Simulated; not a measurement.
HfB:

```
Hf B
1.0
     0.00000    2.31000    2.31000
     2.31000    0.00000    2.31000
     2.31000    2.31000    0.00000
Hf B
1 1
Direct
  0.50000 0.50000 0.50000
  0.00000 0.00000 0.00000
```

Below is the output of the program for this cell. Logs are shortened: lines on timing, memory, paths and dates and some standing lists are left out, and cuts for length are marked.

```text
Warning: RAYON_NUM_THREADS=2 ignored (pool sized by the plan → 2); use --threads N
Engine: dft, aarch64-unknown-linux-gnu
Pseudopotentials: kind: paw
Pseudopotential: Hf, paw, valence charge 26, recommended cutoff 420 eV (normal), Hf.paw
Pseudopotential: B, paw, valence charge 3, recommended cutoff 420 eV (normal), B.paw
Functional definition: PBE
  parameter kappa = 0.804
  parameter beta = 0.06672455060314922
  exchange = pbe_x(kappa = kappa, mu = beta*pi^2/3)
  correlation = pbe_c(beta = beta)
Crystal: 2 atoms, lattice volume = 24.653 Å³
Basis set: ecut = 420 eV, 531 PW (Γ), exchange–correlation on 48×48×48 points (8 copies of the dense FFT grid, shifted against one another)
Bands: 19, of which v1, the nominal top of the filled ones, is band 15 counted from 1 (14 counted from 0)
Symmetry: 48 space group operations
Space group: Fm-3m (ITA 225), of the structure as read, at distance tolerance 2.9e-5 Å
k-points: 47 of 1000
Non-local potential: Hf, projectors of the file, l = 0: 3, l = 1: 2, l = 2: 2, l = 3: 3
Non-local potential: B, projectors of the file, l = 0: 2, l = 1: 2, l = 2: 1
PAW form: soft (Blöchl's): semilocal exchange-correlation on the pseudo side does not see the compensation charge
PAW one-centre angular grid: Hf, 590 points (default); XC on 64 Gauss nodes
PAW one-centre angular grid: B, 110 points (default); XC on 64 Gauss nodes
Initial density: superposition of atomic densities (neutral atoms: chi_scale 0, normalization atom), corrected by the library's trained network
Initial wavefunctions: pseudopotential atomic-orbital guess
Functional: x = pbe(κ = 0.804, μ = 0.2195149727645171), c = pbe(β = 0.06672455060314922)
SCF iter   1: F=—  HF=-15877.803137 eV  |F-HF|=—  |Δ(HF+E_count)|=         —  Δρ=3.69e-3  dr2=2.67e-3  ethr=1.77e-3  ⟨swp⟩=5.5  Hψ=3786  notcnv=0
preconditioner: auto → none  [insulator: Δε(μ)=0.046 eV  Ē_g=18.108 eV  σ=0.028 eV  W_gap=0.73  n_scr=14 (ndim 8)  ℏωp=38.9 eV  f_vac=0.000  D(μ)=1.70/eV (n_scr^D=14)  ε∞_Penn≈5.6]
SCF iter   2: F=—  HF=-15877.802556 eV  |F-HF|=—  |Δ(HF+E_count)|=   5.81e-4  Δρ=1.56e-3  dr2=3.33e-4  ethr=9.20e-6  ⟨swp⟩=2.3  Hψ=1681  notcnv=0  defer=16
SCF iter   3: F=—  HF=-15877.802578 eV  |F-HF|=—  |Δ(HF+E_count)|=   2.20e-5  Δρ=6.36e-4  dr2=6.89e-5  ethr=1.15e-6  ⟨swp⟩=2.0  Hψ=1492  notcnv=0  defer=16
SCF iter   4: F=—  HF=-15877.802561 eV  |F-HF|=—  |Δ(HF+E_count)|=   1.74e-5  Δρ=1.77e-4  dr2=3.13e-6  ethr=2.38e-7  ⟨swp⟩=2.0  Hψ=1508  notcnv=0  defer=16
SCF iter   5: F=—  HF=-15877.802562 eV  |F-HF|=—  |Δ(HF+E_count)|=   7.82e-7  Δρ=4.26e-5  dr2=1.67e-7  ethr=1.08e-8  ⟨swp⟩=2.2  Hψ=1442  notcnv=0  defer=16
SCF iter   6: F=-15877.802562 eV  HF=-15877.802562 eV  |F-HF|=1.15e-9  |Δ(HF+E_count)|=   1.46e-7  Δρ=5.30e-6  dr2=1.79e-9  ethr=3.45e-10  ⟨swp⟩=6.8  Hψ=4073  notcnv=0
SCF 1 converged in 6 iterations: F = -15877.802562 eV  dr2 = 1.79e-9
  greatest PAW one-centre occupation: 0.998 electrons in one spin orbital (limit 2), on the Hf atom at site 0 (counted from 0), in its partial waves of l = 0
SCF converged after 6 iterations
Free energy (F): -15877.802562 eV
Harris-Foulkes:  -15877.802562 eV  (|F-HF|=1.15e-9)
Internal energy: -15877.801743 eV  (E = F + TS)
E sigma→0 (E₀):  -15877.802152 eV
Entropy (-TS):   -0.000819 eV (-0.409 meV/atom)
Fermi energy:    19.640348 eV
--- Per-component energies (eV) ---
  E_band       = 121.059054
  E_kinetic    = 478.866238
  E_local      = -5013.054733  (includes V_loc(G=0)·N_el)
  E_nonlocal   = -1229.741255
  E_hartree    = 2389.095649
  E_xc         = -335.062337
  E_vxc        = -308.198753  (∫ρ·V_xc dr)
  E_paw        = -7008.610737  (= ΣΔE_a)
  E_vpaw       = 1414.997926  (= ΣTr[D̂ρ^β])
  E_aug_tail   = -0.000005  (compensation charges beyond the density's cutoff)
  E_ewald      = -5159.294563
  E_smearing   = -0.000819  (= −TS)
  E_closure    = 0.000000  (closes the sum)
  Σ components = -15877.802562   (vs F -15877.802562, Δ=0.00e0)
--- Forces (eV/Å), atoms counted from 1 ---
  atom   1  Hf     0.00000000    -0.00000000     0.00000000
  atom   2  B     -0.00000000     0.00000000    -0.00000000
  max |Σ_I F_I| component: 1.62e-28 eV/Å
--- Stress (GPa, compression-positive) ---
       29.315554       0.000000      -0.000000
       -0.000000      29.315554       0.000000
       -0.000000      -0.000000      29.315554
  P = ⅓ Tr σ = 29.3156 GPa (293.156 kbar)
--- Band table (eV; the first three rows and the last of 47) ---
  k-point 0: bands = ["-40.2133", "-8.7151", "-8.7151", "-8.7151", "9.7973", "9.7973", "9.7973", "9.7987", "9.8894", "9.8894", "9.8894", "10.0846", "21.8325", "21.8325", "21.8325", "23.6761", "23.6761", "23.6761", "23.8474"]
  k-point 1: bands = ["-40.2090", "-8.7890", "-8.7226", "-8.7226", "9.7926", "9.8032", "9.8033", "9.8033", "9.8833", "9.8833", "9.8897", "10.3750", "20.9475", "21.4880", "21.4880", "22.5798", "22.5798", "24.1163", "25.8616"]
  k-point 2: bands = ["-40.1976", "-8.9776", "-8.7420", "-8.7420", "9.7854", "9.8156", "9.8191", "9.8191", "9.8684", "9.8684", "9.8903", "11.1810", "19.4394", "20.2017", "20.2017", "23.1524", "23.1524", "24.6109", "28.2309"]
  k-point 46: bands = ["-40.1526", "-9.2396", "-9.1151", "-8.9781", "9.8263", "9.8315", "9.8316", "9.8410", "9.8556", "9.8563", "9.8638", "13.8576", "18.3026", "18.4020", "18.6782", "24.2701", "26.0321", "27.5421", "27.6089"]
```

Task: Write the input and the command behind it.

Result: Single point with PBE, no spin polarisation. The files as run (others can give the same):

input.yaml
```yaml
crystal:
  lattice:
    - [0.0, 2.31, 2.31]
    - [2.31, 0.0, 2.31]
    - [2.31, 2.31, 0.0]
  atoms:
    - { symbol: Hf, position: [0.5, 0.5, 0.5] }
    - { symbol: B, position: [0.0, 0.0, 0.0] }
hamiltonian:
  xc: pbe
  pseudopotentials: { kind: paw }
kpoints:
  mp_grid: { grid: [10, 10, 10] }
scf:
  occupations: { method: gaussian, width: 0.028 }
output:
  forces: true
  stress: true
  eigenvalues: true
```

Potentials or basis: built-in PAW.
Run with:
```console
$ dft run input.yaml --threads 2 --pin off --max-ram 5632MiB --backend cpu --events-out ev --progress --plain --runs-dir out
```

Caveat: the pressure on the cell as given is tens of GPa.

Timing: the PBE single point behind this (2 atoms in its input) took 0.68 s of wall time on 2 threads of Arm Neoverse V2, with a peak memory of 0.29 GiB. The host was shared, so the time is rough. The program was a development build.
